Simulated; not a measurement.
**CrGe (quintet): geometry optimisation**

Aim: relax a generated start of CrGe (quintet) and see which bonds hold.

The runs use an electronic-structure code, Gaussian basis; UKS PBE0/def2-TZVP.

## (1) Where the work starts

2 atoms, charge 0, spin multiplicity 5.

Atoms are counted from 1 here; the program's logs count them from 0.

Bond lengths: Cr1–Ge2 2.590 Å.

The start is set by covalent radii. Sticks and bond lists go by distance. No spin-orbit coupling is included.  

## (2) Relaxation

in.yaml reads:

```yaml
crystal:
  periodic: [false, false, false]
  atoms:
    - {symbol: Cr, position_ang: [0.000000, 0.000000, 0.000000]}
    - {symbol: Ge, position_ang: [0.000000, 0.000000, 2.590000]}
basis:
  gaussian: {orbitals: def2-TZVP}
magnetization: {spin_polarized: true, initial_magnetization: 4}
hamiltonian: {xc: pbe0}
relax: {f_tol: 0.004, max_steps: 80}
```

Run with:

```
$ dft run in.yaml --threads 1 --pin off --events-out ev --progress --plain --max-ram 2176MiB
```

Standard output:

```text
Functional definition: PBE0
  name "PBE0"
  cite "Adamo & Barone, J. Chem. Phys. 110, 6158 (1999) doi:10.1063/1.478522"
  cite "Perdew, Burke & Ernzerhof, Phys. Rev. Lett. 77, 3865 (1996) doi:10.1103/PhysRevLett.77.3865"
  parent pbe
  parameter a = 0.25
  parameter kappa = 0.804
  parameter beta = 0.06672455060314922
  exchange = (1 - a)*pbe_x(kappa = kappa, mu = beta*pi^2/3) + a*exact_x
  correlation = pbe_c(beta = beta)
784 factors; integrals over basis functions are off by at most 3.4e-4 eV
mean field evaluation 1: about -84877.7613 eV, gradient 1.1e2 eV
mean field evaluation 2: about -84598.6582 eV, gradient 2.3e2 eV
mean field evaluation 4: about -84888.7537 eV, gradient 7.5e1 eV
mean field evaluation 8: about -84919.0178 eV, gradient 3.8e1 eV
mean field evaluation 16: about -84924.8030 eV, gradient 1.1e-5 eV
mean field evaluation 32: about -84924.8031 eV, gradient 1.3e-5 eV
mean field evaluation 64: about -84924.7907 eV, gradient 3.8e-1 eV
mean field evaluation 96: about -84924.8030 eV, gradient 1.5e-4 eV
mean field evaluation 128: about -84914.3570 eV, gradient 4.0e1 eV
mean field evaluation 160: about -84924.7927 eV, gradient 1.7e-1 eV
mean field evaluation 192: about -84924.8030 eV, gradient 1.5e-3 eV
mean field -84924.80313056 eV, -3120.9289509492 hartree, gradient 5.3e-8 eV, S^2 7.100284; 10 other end points of the search recorded, 0 dependent functions left out
the calculation of the forces begins
reference -84924.80315811 eV, -3120.9289519616 hartree; 30, 26 occupied and 63, 67 virtual orbitals, 784 factors
relax step   1: F+E_penalty+E_count = -84924.80313056 eV  Δ(F+E_penalty+E_count) = +0.000e0 eV  max|allowed force component| = 3.271e-1 eV/Å  Δτ_max = 0.0000 Å  (432 SCF iters, accepted)
these checks for a lower state are left out or cut short: starts, cluster_reference, orbital_swaps, neighbouring_geometries, increment
784 factors; integrals over basis functions are off by at most 3.5e-4 eV
mean field evaluation 224: about -84924.8039 eV, gradient 6.9e-3 eV
mean field -84924.81434970 eV, -3120.9293632449 hartree, gradient 6.5e-8 eV, S^2 7.090588; 0 other end points of the search recorded, 0 dependent functions left out
the calculation of the forces begins
reference -84924.81437715 eV, -3120.9293642537 hartree; 30, 26 occupied and 63, 67 virtual orbitals, 784 factors
relax step   2: F+E_penalty+E_count = -84924.81434970 eV  Δ(F+E_penalty+E_count) = -1.122e-2 eV  max|allowed force component| = 1.355e-1 eV/Å  Δτ_max = 0.0239 Å  (129 SCF iters, accepted)
these checks for a lower state are left out or cut short: starts, cluster_reference, orbital_swaps, neighbouring_geometries, increment
784 factors; integrals over basis functions are off by at most 3.7e-4 eV
mean field evaluation 256: about -84924.8163 eV, gradient 1.3e-7 eV
mean field -84924.81629902 eV, -3120.9294348811 hartree, gradient 1.3e-7 eV, S^2 7.085606; 0 other end points of the search recorded, 0 dependent functions left out
the calculation of the forces begins
reference -84924.81632640 eV, -3120.9294358873 hartree; 30, 26 occupied and 63, 67 virtual orbitals, 784 factors
relax step   3: F+E_penalty+E_count = -84924.81629902 eV  Δ(F+E_penalty+E_count) = -1.949e-3 eV  max|allowed force component| = 2.378e-2 eV/Å  Δτ_max = 0.0169 Å  (121 SCF iters, accepted)
these checks for a lower state are left out or cut short: starts, cluster_reference, orbital_swaps, neighbouring_geometries, increment
784 factors; integrals over basis functions are off by at most 3.6e-4 eV
mean field -84924.81635543 eV, -3120.9294369540 hartree, gradient 8.8e-8 eV, S^2 7.086165; 0 other end points of the search recorded, 0 dependent functions left out
the calculation of the forces begins
reference -84924.81638282 eV, -3120.9294379605 hartree; 30, 26 occupied and 63, 67 virtual orbitals, 784 factors
relax step   4: F+E_penalty+E_count = -84924.81635543 eV  Δ(F+E_penalty+E_count) = -5.641e-5 eV  max|allowed force component| = 1.533e-3 eV/Å  Δτ_max = 0.0022 Å  (116 SCF iters, accepted)
784 factors; integrals over basis functions are off by at most 3.6e-4 eV
mean field evaluation 288: about -84839.6211 eV, gradient 1.1e2 eV
mean field evaluation 320: about -84924.8159 eV, gradient 2.3e-4 eV
mean field evaluation 352: about -84924.8159 eV, gradient 1.2e-4 eV
mean field evaluation 384: about -84915.6629 eV, gradient 3.9e1 eV
mean field evaluation 416: about -84924.8045 eV, gradient 2.9e-1 eV
mean field evaluation 448: about -84924.8159 eV, gradient 7.6e-4 eV
mean field -84924.81635543 eV, -3120.9294369540 hartree, gradient 8.8e-8 eV, S^2 7.086165; 11 other end points of the search recorded, 0 dependent functions left out
the calculation of the forces begins
reference -84924.81638282 eV, -3120.9294379605 hartree; 30, 26 occupied and 63, 67 virtual orbitals, 784 factors
Total energy: -84924.81638282 eV, -3120.9294379605 hartree
Atom 0 at    -0.000000    -0.000000     0.038615 Å, force    -0.000000    -0.000000    -0.001533 eV/Å
Atom 1 at     0.000000     0.000000     2.551385 Å, force     0.000000     0.000000     0.001533 eV/Å
Dipole moment:     0.030541    -0.000000    -0.563775 e Å
```

Run time: 1.9 min. Hardware: 1 thread of Arm Neoverse V2, shared host; peak memory 0.31 GiB.

The steps of the relaxation:

| step | energy from step 1 (eV) | largest force component (eV/Å) |
| --- | --- | --- |
| 1 | 0.0000 | 0.3271 |
| 2 | -0.0112 | 0.1355 |
| 3 | -0.0132 | 0.0238 |
| 4 | -0.0132 | 0.0015 |

The bond:

| bond | before (Å) | after (Å) | change (Å) |
| --- | --- | --- | --- |
| Cr1–Ge2 | 2.590 | 2.513 | -0.077 |

Mulliken charges at the end point, from the report:

| atom | value (e) |
| --- | --- |
| Cr1 | 0.13 |
| Ge2 | -0.13 |

At the end: Bond lengths: Cr1–Ge2 2.513 Å.

## (3) Results

| quantity | value |
| --- | --- |
| steps | 4 |
| energy gained | 0.013 eV |
| shift from the start (rms) | 0.039 Å |
| total energy | -84924.8164 eV |
| dipole moment | 2.71 D |
| ⟨S²⟩ | 7.086 |

**Reading.** The bonds of the start are those of the end. Cr1–Ge2 went from 2.590 to 2.513 Å. The determinant is spin-contaminated (excess 1.09). 
